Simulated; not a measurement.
# Ba3Na: single points about a listed cell, part 2 of 2

How do energy, forces, pressure and gap of Ba3Na change under random distortions, further strains and shifts, swapped elements, distortions that keep the symmetry? Each case is one self-consistent run.

DFT PBEsol, scalar-relativistic, plane waves, PAW.

### 5 A change within a subgroup

Against the listed cell: strain xx, yy, zz, yz, xz, xy = +1.6, +1.6, +1.6, -2.0, +2.0, +2.0 %; atoms moved by 0.10 Å root mean square, at most 0.16 Å.

Input file input.yaml:

```yaml
crystal:
  lattice:
    - [6.332931732, 0.1246517416, 0.1246517416]
    - [0.1246517416, 6.332931732, -0.1246517416]
    - [0.1246517416, -0.1246517416, 6.332931732]
  atoms:
    - { symbol: Na, position: [0.0148962593, -0.0148962593, -0.0148962593] }
    - { symbol: Ba, position: [-0.0087715961, 0.5066433984, 0.4994812648] }
    - { symbol: Ba, position: [0.5005187352, 0.0087715961, 0.5066433984] }
    - { symbol: Ba, position: [0.4933566016, 0.4994812648, 0.0087715961] }
basis:
  ecutwfc: 420
kpoints:
  mp_grid: { grid: [6, 6, 6] }
hamiltonian:
  xc: pbesol
scf:
  occupations: { method: gaussian, width: 0.1 }
output:
  forces: true
  stress: true
  eigenvalues: true
  write_density: true
  write_potential: true
  elf: true
  volumetric_format: npy
```

The run is started by

```console
$ dft run input.yaml --threads 1 --pin off --max-ram 1331MiB --backend cpu --events-out ev --progress --plain --runs-dir out
```

The log of the run:

```text
Warning: RAYON_NUM_THREADS=1 ignored (pool sized by the plan → 1); use --threads N
Engine: dft, x86_64-unknown-linux-gnu
Pseudopotentials: kind: paw
Pseudopotential: Na, paw, valence charge 9, recommended cutoff 420 eV (normal), Na.paw
Pseudopotential: Ba, paw, valence charge 10, recommended cutoff 420 eV (normal), Ba.paw
Functional definition: PBEsol
  exchange = pbesol_x
  correlation = pbesol_c
Crystal: 4 atoms, lattice volume = 253.690 Å³
Basis set: ecut = 420 eV, 4973 PW (Γ), exchange–correlation on 90×90×90 points (8 copies of the dense FFT grid, shifted against one another)
Bands: 24, of which v1, the nominal top of the filled ones, is band 20 counted from 1 (19 counted from 0)
Symmetry: 3 space group operations
Space group: R3 (ITA 146), of the structure as read, at distance tolerance 6.3e-5 Å
k-points: 40 of 216 (time reversal used)
Non-local potential: Na, projectors of the file, l = 0: 3, l = 1: 2, l = 2: 1
Non-local potential: Ba, projectors of the file, l = 0: 3, l = 1: 2, l = 2: 2, l = 3: 2
PAW form: soft (Blöchl's): semilocal exchange-correlation on the pseudo side does not see the compensation charge
PAW frozen core: Na, regenerated for the run's functional, and the local potential with it (the file was generated under x = pbe(κ = 0.804, μ = 0.2195149727645171), c = pbe(β = 0.06672455060314922))
PAW frozen core: Ba, regenerated for the run's functional, and the local potential with it (the file was generated under x = pbe(κ = 0.804, μ = 0.2195149727645171), c = pbe(β = 0.06672455060314922))
PAW one-centre angular grid: Na, 110 points (default); XC on 64 Gauss nodes
PAW one-centre angular grid: Ba, 194 points (default); XC on 64 Gauss nodes
Initial density: superposition of atomic densities (neutral atoms: chi_scale 0, normalization atom), corrected by the library's trained network
Initial wavefunctions: pseudopotential atomic-orbital guess
Functional: x = pbesol(κ = 0.804, μ = 0.12345679012345678), c = pbesol(β = 0.046)
SCF iter   1: F=—  HF=-19063.308350 eV  |F-HF|=—  |Δ(HF+E_count)|=         —  Δρ=2.08e-3  dr2=2.26e-2  ethr=1.77e-3  ⟨swp⟩=8.8  Hψ=5358  notcnv=0
preconditioner: auto → Kerker (q_TF=auto, 1.997 Å⁻¹)  [metal: Δε(μ)=0.019 eV  Ē_g=1.393 eV  σ=0.100 eV  W_gap=0.11  n_scr=32 (ndim 8)  ℏωp=6.2 eV  f_vac=0.000  D(μ)=5.41/eV (n_scr^D=26)]
SCF iter   2: F=—  HF=-19063.306522 eV  |F-HF|=—  |Δ(HF+E_count)|=   1.83e-3  Δρ=1.27e-3  dr2=1.17e-2  ethr=5.80e-5  ⟨swp⟩=2.6  Hψ=1950  notcnv=0
SCF iter   3: F=—  HF=-19063.304617 eV  |F-HF|=—  |Δ(HF+E_count)|=   1.90e-3  Δρ=3.20e-4  dr2=8.14e-4  ethr=2.99e-5  ⟨swp⟩=2.0  Hψ=1066  notcnv=0
SCF iter   4: F=—  HF=-19063.304460 eV  |F-HF|=—  |Δ(HF+E_count)|=   1.58e-4  Δρ=1.09e-4  dr2=1.01e-4  ethr=2.09e-6  ⟨swp⟩=2.0  Hψ=1089  notcnv=0
SCF iter   5: F=—  HF=-19063.304430 eV  |F-HF|=—  |Δ(HF+E_count)|=   2.93e-5  Δρ=3.28e-5  dr2=7.60e-6  ethr=2.59e-7  ⟨swp⟩=2.0  Hψ=1101  notcnv=0
SCF iter   6: F=—  HF=-19063.304402 eV  |F-HF|=—  |Δ(HF+E_count)|=   2.81e-5  Δρ=6.04e-6  dr2=1.91e-7  ethr=1.95e-8  ⟨swp⟩=2.0  Hψ=1204  notcnv=0
SCF iter   7: F=-19063.304402 eV  HF=-19063.304402 eV  |F-HF|=9.87e-9  |Δ(HF+E_count)|=   1.64e-8  Δρ=3.04e-6  dr2=1.60e-8  ethr=2.56e-10  ⟨swp⟩=13.6  Hψ=9128  notcnv=0
SCF 1 converged in 7 iterations: F = -19063.304402 eV  dr2 = 1.60e-8
SCF converged after 7 iterations
Free energy (F): -19063.304402 eV
Harris-Foulkes:  -19063.304402 eV  (|F-HF|=9.87e-9)
Internal energy: -19063.276492 eV  (E = F + TS)
E sigma→0 (E₀):  -19063.290447 eV
Entropy (-TS):   -0.027910 eV (-6.977 meV/atom)
Fermi energy:    4.345643 eV
--- Per-component energies (eV) ---
  E_band       = -520.804839
  E_kinetic    = 616.827758
  E_local      = -2733.146245  (includes V_loc(G=0)·N_el)
  E_nonlocal   = 290.716348
  E_hartree    = 950.381927
  E_xc         = -531.146463
  E_vxc        = -446.082607  (∫ρ·V_xc dr)
  E_paw        = -15674.722255  (= ΣΔE_a)
  E_vpaw       = -149.882594  (= ΣTr[D̂ρ^β])
  E_aug_tail   = -0.000032  (compensation charges beyond the density's cutoff)
  E_ewald      = -1982.696525
  E_core_change = 0.508993  (= ΣΔE_core)
  E_smearing   = -0.027910  (= −TS)
  E_closure    = 0.000000  (closes the sum)
  Σ components = -19063.304402   (vs F -19063.304402, Δ=0.00e0)
--- Forces (eV/Å), atoms counted from 1 ---
  atom   1  Na    -0.07552767     0.07552767     0.07552767
  atom   2  Ba     0.06558321    -0.03233062     0.02238433
  atom   3  Ba    -0.02238433    -0.06558321    -0.03233062
  atom   4  Ba     0.03233062     0.02238433    -0.06558321
  max |Σ_I F_I| component: 1.84e-6 eV/Å
--- Stress (GPa, compression-positive) ---
       -0.976707      -0.274490      -0.274490
       -0.274490      -0.976707       0.274490
       -0.274490       0.274490      -0.976707
  P = ⅓ Tr σ = -0.9767 GPa (-9.767 kbar)
--- Band table (eV; the first three rows and the last of 40) ---
  k-point 0: bands = ["-48.0447", "-24.8488", "-24.8097", "-24.8097", "-20.1339", "-20.1253", "-20.1253", "-10.1436", "-10.1436", "-10.0768", "-9.9708", "-9.9298", "-9.9298", "-9.8265", "-9.8265", "-9.7994", "1.5750", "3.4036", "4.1641", "4.1641", "4.4920", "4.4920", "4.6088", "5.9413"]
  k-point 1: bands = ["-48.0447", "-24.8465", "-24.8121", "-24.8096", "-20.1339", "-20.1253", "-20.1253", "-10.1335", "-10.1244", "-10.0666", "-9.9712", "-9.9360", "-9.9316", "-9.8430", "-9.8358", "-9.8121", "1.7214", "3.4847", "4.0459", "4.3158", "4.5405", "4.5604", "4.6583", "5.7814"]
  k-point 2: bands = ["-48.0447", "-24.8406", "-24.8180", "-24.8096", "-20.1339", "-20.1253", "-20.1253", "-10.1098", "-10.0738", "-10.0397", "-9.9717", "-9.9538", "-9.9393", "-9.8973", "-9.8560", "-9.8284", "2.1341", "3.3654", "3.9701", "4.6615", "4.7036", "4.7217", "4.7811", "5.5653"]
  k-point 39: bands = ["-48.0447", "-24.8258", "-24.8258", "-24.8162", "-20.1339", "-20.1253", "-20.1253", "-10.2169", "-10.1085", "-10.1085", "-10.0850", "-9.8503", "-9.8503", "-9.8400", "-9.8106", "-9.8106", "3.2461", "3.6365", "3.6365", "3.7945", "4.9712", "4.9712", "5.0867", "5.4054"]
```

Run time: 14 s. Hardware: 1 thread of an x86-64 CPU, shared host; peak memory 0.56 GiB.

Axes a, b and c in the maps are those of this run's conventional cell (a, b, c = 9.132, 9.132, 10.537 Å).

Density in a lattice plane of the grid's cell (edges 9.13 and 10.54 Å, at 0.004 of the third edge), which holds Na and Ba.

Ten even steps from ' ' (0.03 e/Å³) to '@' (17.87 e/Å³):
```
                                        
                                        
                                        
                                        
                                        
                                        
                                        
                                        
                                        
                                        
                                        
                                        
                                        
                                        
                                        
                                        
                                        
                                        
++..                                  ..
@@--                                  ::
```
Columns run along the first of these edges and rows up along the second, over one cell in 20 and 20 even steps from the bottom left corner. Atoms in the plane (fractional): Na at (0.00, 0.01), Ba at (0.50, 1.00).

ELF in the same plane.

Values, 12 rows by 10 columns:
```
0.07 0.07 0.47 0.11 0.64 0.86 0.61 0.12 0.48 0.08
0.45 0.41 0.23 0.19 0.09 0.09 0.10 0.22 0.24 0.40
0.36 0.12 0.14 0.15 0.14 0.36 0.17 0.11 0.13 0.12
0.40 0.10 0.47 0.50 0.09 0.36 0.10 0.37 0.41 0.10
0.61 0.25 0.17 0.17 0.13 0.43 0.16 0.12 0.15 0.25
0.68 0.58 0.20 0.12 0.35 0.50 0.39 0.14 0.20 0.57
0.61 0.34 0.11 0.10 0.17 0.48 0.21 0.09 0.10 0.33
0.43 0.12 0.31 0.38 0.09 0.39 0.11 0.28 0.26 0.12
0.42 0.17 0.12 0.14 0.13 0.37 0.16 0.11 0.11 0.16
0.29 0.43 0.26 0.19 0.11 0.08 0.12 0.22 0.27 0.44
0.46 0.04 0.50 0.14 0.53 0.86 0.50 0.15 0.51 0.04
0.27 0.20 0.41 0.09 0.86 0.03 0.86 0.09 0.43 0.16
```
Columns run along the first of these edges and rows up along the second, over one cell in 10 and 12 even steps from the bottom left corner. Atoms in the plane (fractional): Na at (0.00, 0.01), Ba at (0.50, 1.00).

Both are smooth fields of the valence electrons: close to the nuclei they are not physical.

Outside the cores ELF peaks at 0.68 between the atoms, 3.1 Å from Ba.

Sizes of the forces (eV/Å): Na1 0.13, Ba2 0.08, Ba3 0.08, Ba4 0.08.

### 6 A change within the space group

The change: strain xx, yy, zz, yz, xz, xy = -3.7, -3.7, -3.7, +0.0, +0.0, +0.0 %.

Input file input.yaml:

```yaml
crystal:
  lattice:
    - [6.0020436839, 0.0, 0.0]
    - [0.0, 6.0020436839, 0.0]
    - [0.0, 0.0, 6.0020436839]
  atoms:
    - { symbol: Na, position: [0.0, 0.0, 0.0] }
    - { symbol: Ba, position: [0.0, 0.5, 0.5] }
    - { symbol: Ba, position: [0.5, 0.0, 0.5] }
    - { symbol: Ba, position: [0.5, 0.5, 0.0] }
basis:
  ecutwfc: 420
kpoints:
  mp_grid: { grid: [8, 8, 8] }
hamiltonian:
  xc: pbesol
scf:
  occupations: { method: gaussian, width: 0.1 }
output:
  forces: true
  stress: true
  eigenvalues: true
  write_density: true
  write_potential: true
  elf: true
  volumetric_format: npy
```

The run is started by

```console
$ dft run input.yaml --threads 1 --pin off --max-ram 1331MiB --backend cpu --events-out ev --progress --plain --runs-dir out
```

The log of the run, shortened:

```text
Warning: RAYON_NUM_THREADS=1 ignored (pool sized by the plan → 1); use --threads N
[...]
Pseudopotentials: kind: paw
Pseudopotential: Na, paw, valence charge 9, recommended cutoff 420 eV (normal), Na.paw
Pseudopotential: Ba, paw, valence charge 10, recommended cutoff 420 eV (normal), Ba.paw
Functional definition: PBEsol
[...]
Crystal: 4 atoms, lattice volume = 216.221 Å³
Basis set: ecut = 420 eV, 4169 PW (Γ), exchange–correlation on 90×90×90 points (8 copies of the dense FFT grid, shifted against one another)
Bands: 24, of which v1, the nominal top of the filled ones, is band 20 counted from 1 (19 counted from 0)
Symmetry: 48 space group operations
Space group: Pm-3m (ITA 221), of the structure as read, at distance tolerance 6.0e-5 Å
k-points: 35 of 512
[...]
SCF iter   1: F=—  HF=-19063.464755 eV  |F-HF|=—  |Δ(HF+E_count)|=         —  Δρ=2.26e-3  dr2=2.22e-2  ethr=1.77e-3  ⟨swp⟩=7.5  Hψ=4383  notcnv=0
[...]
SCF iter   7: F=-19063.460367 eV  HF=-19063.460367 eV  |F-HF|=2.52e-9  |Δ(HF+E_count)|=   1.48e-8  Δρ=2.85e-6  dr2=2.18e-8  ethr=2.56e-10  ⟨swp⟩=12.4  Hψ=7825  notcnv=0
[...]
SCF converged after 7 iterations
Free energy (F): -19063.460367 eV
[...]
E sigma→0 (E₀):  -19063.442664 eV
Entropy (-TS):   -0.035407 eV (-8.852 meV/atom)
Fermi energy:    5.448904 eV
[...]
--- Forces (eV/Å), atoms counted from 1 ---
  atom   1  Na    -0.00000000     0.00000000     0.00000000
  atom   2  Ba     0.00000000     0.00000000     0.00000000
  atom   3  Ba    -0.00000000    -0.00000000     0.00000000
  atom   4  Ba     0.00000000    -0.00000000     0.00000000
[...]
--- Stress (GPa, compression-positive) ---
        0.137827       0.000000       0.000000
       -0.000000       0.137827       0.000000
       -0.000000       0.000000       0.137827
  P = ⅓ Tr σ = 0.1378 GPa (1.378 kbar)
--- Band table (eV; the first three rows and the last of 35) ---
[... band rows left out ...]
[...]
```

Run time: 7 s. Hardware: 1 thread of an x86-64 CPU, shared host; peak memory 0.54 GiB.

Density in a lattice plane of the grid's cell (edges 6.00 and 6.00 Å, at 0.000 of the third edge), which holds Na and Ba.

Ten even steps from '0' (0.03 e/Å³) to '9' (20.72 e/Å³):
```
641000000000000000000014
100000000000000000000000
000000000000000000000000
000000000000000000000000
000000000000000000000000
000000000000000000000000
000000000000000000000000
000000000000000000000000
000000000000000000000000
000000000000000000000000
000000000000000000000000
000000000000000000000000
000000000000000000000000
000000000000000000000000
000000000000000000000000
000000000000000000000000
000000000000000000000000
100000000000000000000000
641000000000000000000014
972000000000000000000027
```
Columns run along the first of these edges and rows up along the second, over one cell in 24 and 20 even steps from the bottom left corner. Atoms in the plane (fractional): Na at (0.00, 0.00), Ba at (0.50, 0.50).

ELF in the same plane.

Ten even steps from ' ' (0.01) to '@' (0.86):
```
==++**--    ::++******++++++******++::    --**++
****==..  ..--++++++++======++++++++--..  ..==**
::..      ::======--::::::::::--======::      ..
      ..::----::::..............::::----::..    
::::--====--::........::::::........::--====--::
++++++++==::......--++######++--......::==++++++
****++==--....::++%%@@@@@@@@@@%%++::....--==++**
****++==::....==%%@@@@%%##%%@@@@%%==....::==++**
****++--....::**@@@@##::  ::##@@@@**::....--++**
**++++--....::**@@@@++      ++@@@@**::....--++++
****++--....::**@@@@##::  ::##@@@@**::....--++**
****++==::....==%%@@@@%%##%%@@@@%%==....::==++**
****++==--....::++%%@@@@@@@@@@%%++::....--==++**
++++++++==::......--++######++--......::==++++++
::::--====--::........::::::........::--====--::
      ..::----::::..............::::----::..    
::..      ::======--::::::::::--======::      ..
****==..  ..--++++++++======++++++++--..  ..==**
==++**--    ::++******++++++******++::    --**++
..--**==    ::++******************++::    ==**--
```
Columns run along the first of these edges and rows up along the second, over one cell in 24 and 20 even steps from the bottom left corner. Atoms in the plane (fractional): Na at (0.00, 0.00), Ba at (0.50, 0.50).

Both are smooth fields of the valence electrons: close to the nuclei they are not physical.

Outside the cores ELF peaks at 0.70 between the atoms, 2.9 Å from Ba.

### 7 Summary of results

This closing draws on all 2 parts.

```
step                                               case  energy (meV/atom)  pressure (GPa)  largest force (eV/Å)  gap on the mesh (eV)
   3  substitution of an element, cell strained: Na → K                n/a            -1.1                  0.00                  0.00
   4                 a random distortion, cell strained               +0.0            -0.1                  0.08                  0.00
   5                         a change within a subgroup              +38.9            -1.0                  0.13                  0.00
   6                    a change within the space group              +0.8*             0.1                  0.00                  0.00
```

Energies are counted from step 4, with the smearing taken to zero; a star marks another k mesh, which can shift energies by itself, so starred rows don't rank against the others. Other atoms or functionals have another zero of energy (n/a). A gap of 0.00 means none on the mesh at this level.

**Reading.** Among the distorted cells of the listed formula and level the largest force, 0.13 eV/Å, acts on Na1 in step 5. The distorted cells of the listed formula and level show no gap on the mesh.
